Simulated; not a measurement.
# TaN: Ti on a Ta site, part 2 of 3

Aim: put Ti on a Ta site into a supercell of TaN (Fm-3m host), relax it, and see where its spin, its levels and any extra charge sit.

DFT PBE, scalar-relativistic, plane waves, PAW. Earlier steps stand in the parts before.

**4. The neutral defect**

The input, input.yaml:

```yaml
crystal:
  lattice:
    - [0.0, 6.537, 6.537]
    - [6.537, 0.0, 6.537]
    - [6.537, 6.537, 0.0]
  atoms:
    - { symbol: Ti, position: [0.1724828716, 0.1658057729, 0.1766059936], spin: 0.2 }
    - { symbol: Ta, position: [0.1500186126, 0.1733679321, 0.4944358129] }
    - { symbol: Ta, position: [0.1745025339, 0.1500418812, 0.8384657935] }
    - { symbol: Ta, position: [0.1737251215, 0.4978495675, 0.1741750633] }
    - { symbol: Ta, position: [0.183984801, 0.5022741246, 0.4798257317] }
    - { symbol: Ta, position: [0.1529151932, 0.5161113975, 0.8323438664] }
    - { symbol: Ta, position: [0.1694264596, 0.8320398518, 0.1562645246] }
    - { symbol: Ta, position: [0.1511572099, 0.8382978562, 0.5126503868] }
    - { symbol: Ta, position: [0.1700597735, 0.8307813939, 0.8358310788] }
    - { symbol: Ta, position: [0.4970598307, 0.1541714419, 0.1616409785] }
    - { symbol: Ta, position: [0.4985639998, 0.1640603728, 0.5123323393] }
    - { symbol: Ta, position: [0.4949093633, 0.1628360395, 0.8388242905] }
    - { symbol: Ta, position: [0.4893205983, 0.5001722063, 0.1860170499] }
    - { symbol: Ta, position: [0.489517107, 0.4963615158, 0.4903500274] }
    - { symbol: Ta, position: [0.5130975624, 0.4877773816, 0.8316610214] }
    - { symbol: Ta, position: [0.5141403709, 0.8395423002, 0.1627614929] }
    - { symbol: Ta, position: [0.5170416214, 0.8324673454, 0.4890461144] }
    - { symbol: Ta, position: [0.4869162088, 0.8529294743, 0.8262080391] }
    - { symbol: Ta, position: [0.8386837566, 0.1805984879, 0.1491001797] }
    - { symbol: Ta, position: [0.8489660031, 0.1612324735, 0.5006169527] }
    - { symbol: Ta, position: [0.8286271564, 0.1895328785, 0.8287341369] }
    - { symbol: Ta, position: [0.8298425156, 0.5102738577, 0.1487227225] }
    - { symbol: Ta, position: [0.8385368458, 0.4898462234, 0.5078725851] }
    - { symbol: Ta, position: [0.8332128081, 0.4877850799, 0.8426296778] }
    - { symbol: Ta, position: [0.8126824504, 0.8344393305, 0.1784758674] }
    - { symbol: Ta, position: [0.8207006455, 0.8368229966, 0.4998833366] }
    - { symbol: Ta, position: [0.8472407724, 0.8141422115, 0.8338601824] }
    - { symbol: "N", position: [-0.0140659329, -0.0020050126, 0.0029434066] }
    - { symbol: "N", position: [0.0001605663, 9.24058e-05, 0.3254963767], spin: 0.2 }
    - { symbol: "N", position: [-0.0090331232, 0.0005836598, 0.6890080465] }
    - { symbol: "N", position: [0.0205282886, 0.3255156707, -0.0009640906], spin: 0.2 }
    - { symbol: "N", position: [-0.0084900988, 0.3494727081, 0.3159761122], spin: 0.2 }
    - { symbol: "N", position: [0.0217364492, 0.3349191199, 0.6614067622] }
    - { symbol: "N", position: [0.0008942871, 0.6682295026, 0.0163601029] }
    - { symbol: "N", position: [-0.007317189, 0.6720251406, 0.3338396453] }
    - { symbol: "N", position: [-0.0025623787, 0.6559278759, 0.6538221262] }
    - { symbol: "N", position: [0.3299182129, -0.0025195047, 0.0184477616], spin: 0.2 }
    - { symbol: "N", position: [0.3289223415, -0.0102410186, 0.3468262208], spin: 0.2 }
    - { symbol: "N", position: [0.3276181592, 0.0045783761, 0.6468366039] }
    - { symbol: "N", position: [0.3246911419, 0.3415574931, -0.0036911438], spin: 0.2 }
    - { symbol: "N", position: [0.3442231772, 0.3080475507, 0.3370731272] }
    - { symbol: "N", position: [0.3175458676, 0.336881977, 0.6790280457] }
    - { symbol: "N", position: [0.3502118529, 0.6582482499, -0.0062253611] }
    - { symbol: "N", position: [0.3263126343, 0.6969290836, 0.3257000005] }
    - { symbol: "N", position: [0.3450610645, 0.664663842, 0.6593656735] }
    - { symbol: "N", position: [0.6879168796, 0.003774894, -0.0248264407] }
    - { symbol: "N", position: [0.6638982323, 0.0236419711, 0.3230224422] }
    - { symbol: "N", position: [0.6786680856, -0.0033707191, 0.6718681215] }
    - { symbol: "N", position: [0.6451243504, 0.3355191904, 0.0205414269] }
    - { symbol: "N", position: [0.6801241096, 0.32260514, 0.3339429715] }
    - { symbol: "N", position: [0.6590227784, 0.3337108688, 0.6558576696] }
    - { symbol: "N", position: [0.6483911174, 0.6753524606, -0.0068849158] }
    - { symbol: "N", position: [0.6684092189, 0.6438024003, 0.3450207584] }
    - { symbol: "N", position: [0.6636243418, 0.6643692171, 0.6777189304] }
magnetization:
  spin_polarized: true
basis:
  ecutwfc: 420
  fft_grid_basis: typed
kpoints:
  mp_grid: { grid: [2, 2, 2] }
hamiltonian:
  xc: pbe
  pseudopotentials: { kind: paw }
scf:
  occupations: { method: gaussian, width: 0.05 }
output:
  forces: true
  stress: false
  eigenvalues: true
  bader: true
  write_density: true
  volumetric_format: npy
  populations: true
```

The run is started by

```console
$ dft run input.yaml --threads 8 --pin off --max-ram 16384MiB --backend cpu --events-out ev --progress --plain --runs-dir out
```

Standard output:

```text
Warning: RAYON_NUM_THREADS=8 ignored (pool sized by the plan → 8); use --threads N
[... 10 set-up lines as earlier in the session ...]
Crystal: 54 atoms, lattice volume = 558.683 Å³
Basis set: ecut = 420 eV, 10969 PW (Γ), exchange–correlation on 128×128×128 points (8 copies of the dense FFT grid, shifted against one another)
Bands: 298, of which v1, the nominal top of the filled ones, is band 243 counted from 1 (242 counted from 0)
[... 2 set-up lines as earlier in the session ...]
Magnetic group: BNS 1.1 (UNI 1), of the structure as read, at distance tolerance 8.2e-5 Å
k-points: 8
[... 7 set-up lines as earlier in the session ...]
Initial density: superposition of atomic densities (chi_scale 0.1, normalization cell, long waves kept (reshape's long-wave potential 0.06 eV rms))
Starting moments: Σ|m| = 1.4 μB on 7 of 54 sites
[... 2 set-up lines as earlier in the session ...]
SCF iter   1: F=—  HF=-271136.061385 eV  |F-HF|=—  |Δ(HF+E_count)|=         —  Δρ=3.14e-2 (↑3.14e-2 ↓2.93e-2)  dr2=3.55e1  dr2_m=1.23e-1  M=0.036 μB ∫|m|=0.182 μB  β_m=0.30  ethr=3.10e-3  ⟨swp⟩=6.0  Hψ=18259  notcnv=0  defer=203
Mixer restart at iter 1: flushing history
preconditioner: auto → Kerker (q_TF=auto, 2.665 Å⁻¹)  [metal: Δε(μ)=0.015 eV  Ē_g=9.990 eV  σ=0.050 eV  W_gap=0.17  n_scr=168 (ndim 8)  ℏωp=25.8 eV  f_vac=0.000  D(μ)=19.14/eV (n_scr^D=136)]
spin=Collinear: Kerker preconditioning applied to the charge; magnetization (m = ρ↑ − ρ↓) channel mixes plain (no charge-response kernel on spin).
SCF iter   2: F=—  HF=-271139.618883 eV  |F-HF|=—  |Δ(HF+E_count)|=    3.56e0  Δρ=1.97e-2 (↑1.97e-2 ↓1.94e-2)  dr2=1.33e1  dr2_m=6.44e-2  M=0.043 μB ∫|m|=0.148 μB  β_m=0.52  ethr=3.10e-3  ⟨swp⟩=2.0  Hψ=5933  notcnv=0  defer=760
[... 8 lines left out ...]
SCF iter  11: F=—  HF=-271153.568625 eV  |F-HF|=—  |Δ(HF+E_count)|=   3.37e-7  Δρ=5.76e-6 (↑5.72e-6 ↓5.76e-6)  dr2=1.18e-6  dr2_m=3.08e-11  M=0.000 μB ∫|m|=0.000 μB  β_m=0.94  ethr=1.06e-9  ⟨swp⟩=2.0  Hψ=8238  notcnv=0  defer=754
SCF iter  12: F=—  HF=-271153.568625 eV  |F-HF|=—  |Δ(HF+E_count)|=   1.61e-8  Δρ=9.82e-7 (↑9.82e-7 ↓9.73e-7)  dr2=5.86e-8  dr2_m=3.99e-12  M=0.000 μB ∫|m|=0.000 μB  β_m=0.97  ethr=2.42e-10  ⟨swp⟩=2.0  Hψ=8234  notcnv=0  defer=754
SCF iter  13: F=-271153.568625 eV  HF=-271153.568625 eV  |F-HF|=2.31e-8  |Δ(HF+E_count)|=   6.00e-9  Δρ=7.50e-7 (↑7.50e-7 ↓7.43e-7)  dr2=2.60e-8  dr2_m=2.48e-13  M=0.000 μB ∫|m|=0.000 μB  ethr=1.21e-11  ⟨swp⟩=10.1  Hψ=19737  notcnv=0
SCF 1 converged in 13 iterations: F = -271153.568625 eV  dr2 = 2.60e-8
WARN: the starting moments were not kept: the SCF closed with an absolute magnetisation of 2.3e-6 μB, where they sum to 1.4 μB in size (7 sites). That is at most 0.1 of that sum. Measured as dr2_m measures the in/out step, that magnetisation stands 1.3e-13 eV from none, at or under the dr2_threshold of 1.0e-7 eV: it is no larger than a step whose dr2_m would equal this threshold. The system may hold no moment; this SCF shows only that its start led to no more than that. To try another start: raise the starting moments (crystal.atoms[].spin, magnetization.per_species, magnetization.initial_magnetization, or on a non-collinear deck that types none of these the spinor_matrix: blocks that start its atoms; where the total moment is fixed, keep their sum and leave initial_magnetization as it is; typed ones take the place of any that the run laid by itself, positive ones on a crystal's lanthanoids without a Hubbard term where scf.initial_density.shell_occupations: [] is typed) or, if the notice of its spin-set hold's release reads "site moments contracting" or "site moments show no strong build", lengthen the hold (scf.mixing.spin_hold: { on: { confirm: 4 } }). Each may lead to a state that holds a moment. A second SCF, from the converged charge density, with the starting moments and any scf.initial_density.shell_occupations laid on it anew, would have followed, and was not run: the deck does not ask for one (magnetization.retry_lost_moments is false, the default). To let it run, set magnetization.retry_lost_moments: true and run the deck again, where that key's refused combinations let it; where memory then withholds it, that run's warning says so.
SCF converged after 13 iterations
Magnetization: 0.0000 μB (242.5000 up, 242.5000 down)
Absolute magnetization: 0.0000 μB (∫|ρ↑−ρ↓|, with the PAW one-centre terms)
Spin contamination: 0.0000 ħ² per cell (⟨S²⟩ above its minimum at these occupations)
Per-site moments (μB) at R_I (Å): [(-2.8467018625710526e-7, 0.8782975974102519), (1.765556966547823e-8, 0.8912633857142149), (5.969749847817092e-9, 0.8936925174283472), (1.4532481957389747e-8, 0.892258535412152), (1.0806455512244917e-8, 0.888598526580373), (1.293100904189164e-8, 0.8781941733630083), (3.949487445449439e-8, 0.8841484189759685), (5.396343471467876e-9, 0.8891903264553543), (1.1237113328431893e-10, 0.881374214420891), (5.973018541942247e-9, 0.89007611514333), (6.131529666302596e-9, 0.8931984311975387), (3.237929663668685e-8, 0.8924870503002998), (-1.531199675561533e-8, 0.890897584612303), (1.5681363162731626e-8, 0.8846211139788787), (3.718843328246471e-8, 0.8726537854409937), (1.0286470571523803e-8, 0.8894907569163684), (1.5485870248324188e-8, 0.8948821836775047), (1.0470537870404197e-8, 0.8870166844741205), (5.552267409637505e-8, 0.8777055410955963), (3.608908496199738e-8, 0.8898863067394008), (-5.956550952441881e-9, 0.8868218308329331), (1.671533964681779e-8, 0.8871126892467487), (1.641325953249486e-8, 0.8992615093203864), (1.55808245223792e-8, 0.9004073586832533), (9.01739191426233e-9, 0.8901056162580967), (5.0210958039977485e-8, 0.8904617079869008), (1.9085120079478528e-8, 0.8938713527301833), (-1.848008607643458e-8, 0.8916219965798349), (-4.777189424517383e-8, 0.9094189299201701), (-2.328822072390473e-8, 0.881374214420891), (-3.801819206646385e-8, 0.8781941733630083), (-1.7390802958520754e-8, 0.8782975974102519), (-1.7449602763200746e-8, 0.8911331476477913), (-2.6695580467579883e-8, 0.8901056162580967), (-1.1396470523098489e-8, 0.8924723528891895), (-1.2134751089034005e-8, 0.888598526580373), (-1.3401732019037276e-8, 0.8808586211828229), (-1.2056786930297105e-8, 0.8825671555946437), (-2.0553886858374566e-8, 0.8912633857142149), (-4.307579198296484e-8, 0.8876704566659477), (-1.1408740305142113e-8, 0.89007611514333), (-1.8778598310978892e-8, 0.8936925174283472), (-2.336165131833626e-8, 0.8970538472031816), (-1.6879647010371078e-8, 0.8867311250772499), (-1.2950786989736429e-8, 0.9142538806090946), (-1.2950496759706014e-8, 0.8868218308329331), (-2.5652734891655522e-8, 0.8939920371346027), (-1.4696577162577143e-8, 0.8938713527301833), (-2.3125388464993554e-8, 0.8726537854409937), (-2.120332782793648e-8, 0.8853244946126404), (-1.6497924158402648e-8, 0.8898863067394008), (-1.3295963666013472e-8, 0.8870166844741205), (-2.374667967281009e-8, 0.8846211139788787), (8.426671259615126e-9, 0.8842392980480265)]
Free energy (F): -271153.568625 eV
Harris-Foulkes:  -271153.568625 eV  (|F-HF|=2.31e-8)
Internal energy: -271153.557258 eV  (E = F + TS)
E sigma→0 (E₀):  -271153.562942 eV
Entropy (-TS):   -0.011367 eV (-0.210 meV/atom)
Fermi energy:    21.723011 eV
--- Per-component energies (eV) ---
  E_band       = -995.365681
  E_kinetic    = 13490.309536
  E_local      = -15576.044111  (includes V_loc(G=0)·N_el)
  E_nonlocal   = 1624.784764
  E_hartree    = 5346.042775
  E_xc         = -7461.215627
  E_vxc        = -7574.166030  (∫ρ·V_xc dr)
  E_paw        = -222816.975317  (= ΣΔE_a)
  E_vpaw       = -3652.340342  (= ΣTr[D̂ρ^β])
  E_aug_tail   = 0.006595  (compensation charges beyond the density's cutoff)
  E_ewald      = -45760.465874
  E_smearing   = -0.011367  (= −TS)
  E_closure    = 0.000000  (closes the sum)
  Σ components = -271153.568625   (vs F -271153.568625, Δ=0.00e0)
--- Forces (eV/Å), atoms counted from 1 ---
  atom   1  Ti    -0.00648831     0.00062142     0.00676089
  atom   2  Ta     0.00008373    -0.01175379    -0.00319450
  atom   3  Ta     0.00486995    -0.00860251     0.00031060
  atom   4  Ta     0.00425805     0.02650050    -0.01598052
  atom   5  Ta     0.00591707    -0.00913280    -0.00977595
  atom   6  Ta    -0.00863712    -0.00828787    -0.01542490
  atom   7  Ta    -0.00636492     0.00886443     0.01647765
  atom   8  Ta    -0.01093285    -0.02887806     0.01431957
  atom   9  Ta     0.03146332    -0.00069415     0.01026857
  atom  10  Ta     0.00564115    -0.01164432     0.00944745
  atom  11  Ta    -0.00036764    -0.01812266    -0.00220995
  atom  12  Ta    -0.01529869     0.01055261    -0.01901258
  atom  13  Ta    -0.02615800    -0.00346500    -0.00614429
  atom  14  Ta    -0.02218351    -0.00603912     0.00730104
  atom  15  Ta    -0.00000961     0.01047428     0.00304832
  atom  16  Ta     0.00127931    -0.00443974    -0.00657903
  atom  17  Ta     0.00077278    -0.01483713     0.00340115
  atom  18  Ta    -0.00266551     0.00568113     0.00076678
  atom  19  Ta     0.00933487     0.00258232     0.00972165
  atom  20  Ta     0.00979080     0.01110409     0.02309449
  atom  21  Ta    -0.01117753     0.00066623    -0.00030534
  atom  22  Ta     0.00295260    -0.00493022    -0.00836966
  atom  23  Ta     0.00879298     0.00400041     0.00567741
  atom  24  Ta    -0.00204063     0.00533191    -0.00573884
  atom  25  Ta    -0.01252813    -0.01386233    -0.01511713
  atom  26  Ta     0.00280888     0.01203987     0.00460217
  atom  27  Ta     0.02501788    -0.00536576     0.00799273
  atom  28  N      0.00576311     0.00544845     0.00482351
  atom  29  N     -0.00218324    -0.00713243    -0.00881526
  atom  30  N     -0.00186869    -0.00240820    -0.00073261
  atom  31  N     -0.00505504     0.00104821    -0.00469575
  atom  32  N      0.00420023     0.00837769    -0.00754045
  atom  33  N      0.00050341     0.00465595    -0.00850343
  atom  34  N     -0.00607875     0.00579474     0.00826486
  atom  35  N      0.00022624    -0.00479560     0.00374934
  atom  36  N     -0.00393450     0.00361401     0.00085959
  atom  37  N      0.01114282     0.00500013    -0.00285069
  atom  38  N      0.00408713     0.00453910     0.00191029
  atom  39  N     -0.00105588    -0.01087355     0.00323176
  atom  40  N     -0.00211666     0.00419124     0.00837082
  atom  41  N     -0.00281489    -0.00125451     0.00962117
  atom  42  N     -0.00497359     0.00507940     0.00130687
  atom  43  N     -0.00509761    -0.00131642    -0.01096909
  atom  44  N      0.00174880     0.00696117    -0.00722040
  atom  45  N      0.00353609     0.01028153    -0.00629811
  atom  46  N      0.00811703     0.00265966     0.00602972
  atom  47  N     -0.00640295     0.00208803    -0.00850132
  atom  48  N      0.00625746    -0.00014493     0.00294381
  atom  49  N     -0.00679254     0.00414297    -0.00473621
  atom  50  N      0.00052242    -0.00841771    -0.00370186
  atom  51  N     -0.00277876     0.00783791    -0.00033343
  atom  52  N      0.00778600     0.00421283    -0.00616634
  atom  53  N      0.00095605     0.00501344     0.00931669
  atom  54  N      0.00816762    -0.00299035     0.00530756
  max |Σ_I F_I| component: 2.35e-5 eV/Å
--- Band table (eV; the first three rows and the last of 16) ---
[... 4 lines left out ...]
--- Löwdin populations: 54 sites ---
  site symbol       q [e]    m [muB]
     0     Ti     11.2275    -0.0000
     1     Ta     12.2198     0.0000
     2     Ta     12.2306     0.0000
     3     Ta     12.2030     0.0000
     4     Ta     12.2391     0.0000
     5     Ta     12.1996     0.0000
     6     Ta     12.1864     0.0000
     7     Ta     12.2293     0.0000
     8     Ta     12.1980     0.0000
     9     Ta     12.2215     0.0000
    10     Ta     12.2259     0.0000
    11     Ta     12.1894     0.0000
    12     Ta     12.2425    -0.0000
    13     Ta     12.1857     0.0000
    14     Ta     12.1462     0.0000
    15     Ta     12.2382     0.0000
    16     Ta     12.2150     0.0000
    17     Ta     12.2403     0.0000
    18     Ta     12.1271     0.0000
    19     Ta     12.1802     0.0000
    20     Ta     12.2607    -0.0000
    21     Ta     12.2098     0.0000
    22     Ta     12.2278     0.0000
    23     Ta     12.2489     0.0000
    24     Ta     12.2129     0.0000
    25     Ta     12.1905     0.0000
    26     Ta     12.2449     0.0000
    27      N      5.7164    -0.0000
    28      N      5.7690    -0.0000
    29      N      5.6845    -0.0000
    30      N      5.7121    -0.0000
    31      N      5.7092    -0.0000
    32      N      5.7073    -0.0000
    33      N      5.7006    -0.0000
    34      N      5.7178    -0.0000
    35      N      5.7090    -0.0000
    36      N      5.7003    -0.0000
    37      N      5.7061    -0.0000
    38      N      5.7058    -0.0000
    39      N      5.7378    -0.0000
    40      N      5.7041    -0.0000
    41      N      5.7100    -0.0000
    42      N      5.7146    -0.0000
    43      N      5.6957    -0.0000
    44      N      5.7656    -0.0000
    45      N      5.6967    -0.0000
    46      N      5.7053    -0.0000
    47      N      5.7127    -0.0000
    48      N      5.6800    -0.0000
    49      N      5.7188    -0.0000
    50      N      5.7167    -0.0000
    51      N      5.7234    -0.0000
    52      N      5.7045    -0.0000
    53      N      5.7080     0.0000
  spilling = 0.004180 (of n_electrons = 485.000000)
--- Bader charges: 54 sites ---
  site symbol  charge [e]  shift [e]    m [muB]
     0     Ti      1.6302     0.0002     0.0000
     1     Ta      1.7854     0.0004     0.0000
     2     Ta      1.7666     0.0010     0.0000
     3     Ta      1.8453     0.0006     0.0000
     4     Ta      1.7230     0.0008     0.0000
     5     Ta      1.8122     0.0007     0.0000
     6     Ta      1.8720     0.0005     0.0000
     7     Ta      1.7811     0.0010     0.0000
     8     Ta      1.8734     0.0006     0.0000
     9     Ta      1.7786     0.0006     0.0000
    10     Ta      1.7942     0.0010     0.0000
    11     Ta      1.8792     0.0006     0.0000
    12     Ta      1.7170     0.0011     0.0000
    13     Ta      1.8364     0.0003     0.0000
    14     Ta      1.9377     0.0001     0.0000
    15     Ta      1.7437     0.0008     0.0000
    16     Ta      1.7852     0.0009     0.0000
    17     Ta      1.7240     0.0010     0.0000
    18     Ta      1.9563     0.0003     0.0000
    19     Ta      1.8537     0.0004     0.0000
    20     Ta      1.6838     0.0010     0.0000
    21     Ta      1.7927     0.0006     0.0000
    22     Ta      1.7761     0.0012     0.0000
    23     Ta      1.7230     0.0015     0.0000
    24     Ta      1.7732     0.0006     0.0000
    25     Ta      1.8774     0.0005     0.0000
    26     Ta      1.7265     0.0009     0.0000
    27      N     -1.8022     0.0009     0.0000
    28      N     -1.7883     0.0012     0.0000
    29      N     -1.7898     0.0002     0.0000
    30      N     -1.7768     0.0005     0.0000
    31      N     -1.7929     0.0003     0.0000
    32      N     -1.7857     0.0007     0.0000
    33      N     -1.8004     0.0004     0.0000
    34      N     -1.8160     0.0008     0.0000
    35      N     -1.7939     0.0008     0.0000
    36      N     -1.7868     0.0002     0.0000
    37      N     -1.7838     0.0002     0.0000
    38      N     -1.7917     0.0007     0.0000
    39      N     -1.8129     0.0008     0.0000
    40      N     -1.7786     0.0006     0.0000
    41      N     -1.7987     0.0007     0.0000
    42      N     -1.8132     0.0008     0.0000
    43      N     -1.7746     0.0005     0.0000
    44      N     -1.8010     0.0018     0.0000
    45      N     -1.7748     0.0006     0.0000
    46      N     -1.7883     0.0006     0.0000
    47      N     -1.8198     0.0008     0.0000
    48      N     -1.7914     0.0001     0.0000
    49      N     -1.7960     0.0009     0.0000
    50      N     -1.7991     0.0008     0.0000
    51      N     -1.7909     0.0011     0.0000
    52      N     -1.7920     0.0006     0.0000
    53      N     -1.8083     0.0007     0.0000
  estimated error of the sums over rays = 7.0e-4 e
```

Wall time 2.3 min (8 threads of Arm Neoverse V2, shared host); peak memory 6.3 GiB.

Density of the defect cell less that of the perfect one in a lattice plane of the grid's cell (edges 9.24 and 9.24 Å, at 0.166 of the third edge), which holds Ti and Ta.

Values in e/Å³, 12 rows by 12 columns:
```
-0.01 -0.16 -0.04 -0.02  0.00  0.37  0.08  0.00  0.00 -0.19  0.12  0.02
-0.01 -0.23  0.19  0.08  0.01  0.27  0.04 -0.30 -0.02 -0.43  0.40  0.10
-0.02 -0.01 -0.15  0.03  0.02  0.02 -0.07 -0.38 -0.04 -0.05 -0.41 -0.21
 0.00 -0.02 -0.02 -0.02  0.01  0.05  0.02 -0.02 -0.02 -0.02  0.00  0.01
 0.07  0.28 -0.69 -0.04  0.00  0.47  0.75  0.02 -0.05 -0.58  0.30  0.09
 0.12  1.18  0.30 -0.99 -0.02 -0.28  0.21  0.20 -0.02 -0.82  0.21  0.98
 0.06  0.12  0.64 -0.51  0.01  0.01 -0.64 -0.48 -0.02 -0.03 -0.42  0.47
-0.02 -0.03  0.01  0.00  0.00  0.04 -0.02  0.01 -0.02 -0.03 -0.03 -0.02
-0.08 -0.46  0.73 -0.02  0.00 -0.22 -0.84 -0.01  0.03 -0.80 -0.66 -0.03
-0.04 -1.07  5.93  0.43  0.01  0.74  0.23 -0.73 -0.01 -0.37  0.30  0.10
 0.02 -0.07 -1.17 -0.76 -0.04  0.08  0.90 -0.05 -0.03 -0.01  0.45  0.78
 0.02  0.01 -0.04 -0.08 -0.02  0.01  0.04  0.02 -0.01 -0.02  0.03  0.05
```
Columns run along the first of these edges and rows up along the second, over one cell in 12 and 12 even steps from the bottom left corner. Atoms in the plane (fractional): Ti at (0.17, 0.18), Ta at (0.15, 0.49), Ta at (0.17, 0.84), Ta at (0.50, 0.16), Ta at (0.50, 0.51), Ta at (0.49, 0.84), Ta at (0.84, 0.15), Ta at (0.85, 0.50).

(Continued in part 3 of 3.)
